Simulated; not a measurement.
# GdOF: from a guess to a relaxed structure

Aim: relax a trial structure of GdOF and see where it ends.

Computed with an electronic-structure code (DFT PBE, scalar-relativistic, plane waves, PAW, unless a step's input says otherwise).

## (1) The system as given

It takes space group P-6m2 (No. 187, hexagonal). The conventional cell has a = 3.754 Å, b = 3.754 Å, c = 4.474 Å, α = 90.00°, β = 90.00°, γ = 120.00°. Gd (site symmetry -6m2) is surrounded by 6 F at 3.11 Å and 6 O at 3.11 Å. O (site symmetry -6m2) is surrounded by 3 F at 2.17 Å and 6 Gd at 3.11 Å. Around F (site symmetry -6m2) lie 3 O at 2.17 Å and 6 Gd at 3.11 Å.

As a file:

```
CELL_PARAMETERS angstrom
3.75443 0.00000 0.00000
-1.87722 3.25143 0.00000
0.00000 0.00000 4.47368
ATOMIC_POSITIONS crystal
Gd 0.00000 0.00000 0.00000
O 0.33333 0.66667 0.50000
F 0.66667 0.33333 0.50000
```

A structure generator made this guess: species swapped into a database cell of BaCuGe (P-6m2, No. 187), with Gd on the Ba sites, O on the Cu sites and F on the Ge sites. The dimensions are guesses.

## (2) A first look at the guess

The input, input.yaml:

```yaml
crystal:
  lattice:
    - [3.75443161, 0.0, 0.0]
    - [-1.87721581, 3.25143315, 0.0]
    - [0.0, 0.0, 4.47367951]
  atoms:
    - { symbol: Gd, position: [0.0, 0.0, 0.0], spin: 7.0 }
    - { symbol: O, position: [0.33333333, 0.66666667, 0.5] }
    - { symbol: F, position: [0.66666667, 0.33333333, 0.5] }
basis:
  ecutwfc: 420
kpoints:
  mp_grid: { grid: [6, 6, 4] }
hamiltonian:
  xc: pbe
scf:
  occupations: { method: gaussian, width: 0.1 }
  lower_state_search: "off"
output:
  forces: true
  stress: true
  eigenvalues: true
  populations: true
magnetization:
  spin_polarized: true
```

On the command line:

```
$ dft run input.yaml --threads 1 --pin off --max-ram 2560MiB --backend cpu --events-out ev --progress --plain --runs-dir out
```

The program printed, shortened:

```text
[...]
SCF converged after 34 iterations
an eigenvalue changed by more than its tolerance at an iteration that met the thresholds in force, so the SCF went on 2 times, its first undamped step at iteration 31: the last check found none over its tolerance
Magnetization: 6.3889 μB (18.6945 up, 12.3055 down)
Absolute magnetization: 8.4291 μB (∫|ρ↑−ρ↓|, with the PAW one-centre terms)
Spin contamination: 0.9109 ħ² per cell (⟨S²⟩ above its minimum at these occupations)
Per-site moments (μB) at R_I (Å): [(7.006072409132074, 1.2848588815470405), (-0.6972864044186435, 0.8941441163918051), (-0.2790314039514547, 0.8941441163918051)]
Free energy (F): -10705.539163 eV
[...]
Entropy (-TS):   -0.028168 eV (-9.389 meV/atom)
Fermi energy:    8.713930 eV
[...]
--- Forces (eV/Å), atoms counted from 1 ---
  atom   1  Gd     0.00000000     0.00000000     0.00000000
  atom   2  O      0.00000000     0.00000000     0.00000000
  atom   3  F     -0.00000000    -0.00000000    -0.00000000
[...]
--- Stress (GPa, compression-positive) ---
        6.401710       0.000000      -0.000000
        0.000000       6.401710      -0.000000
       -0.000000      -0.000000     -40.576949
  P = ⅓ Tr σ = -9.2578 GPa (-92.578 kbar)
--- Band table (eV; the first three rows and the last of 42) ---
[... band rows left out ...]
[...]
--- Löwdin populations: 3 sites ---
  site symbol       q [e]    m [muB]
     0     Gd     17.0081     7.4006
     1      O      6.5071    -0.7660
     2      F      7.4005    -0.2658
  spilling = 0.002719 (of n_electrons = 31.000000)
```

Run time: 17 s. Hardware: 1 thread of Arm Neoverse V2, shared host; peak memory 0.34 GiB.

Per atom:

```tsv
atom	moment in the atom's sphere (μB)	Löwdin electrons
Gd1	7.01	17.01
O2	-0.70	6.51
F3	-0.28	7.40
```

Read-out: pressure -9.3 GPa, largest force 0.00 eV/Å, gap on this mesh none (metal). A guess like this is first relaxed loosely on the coarse mesh.

[end of part 1 of 4]
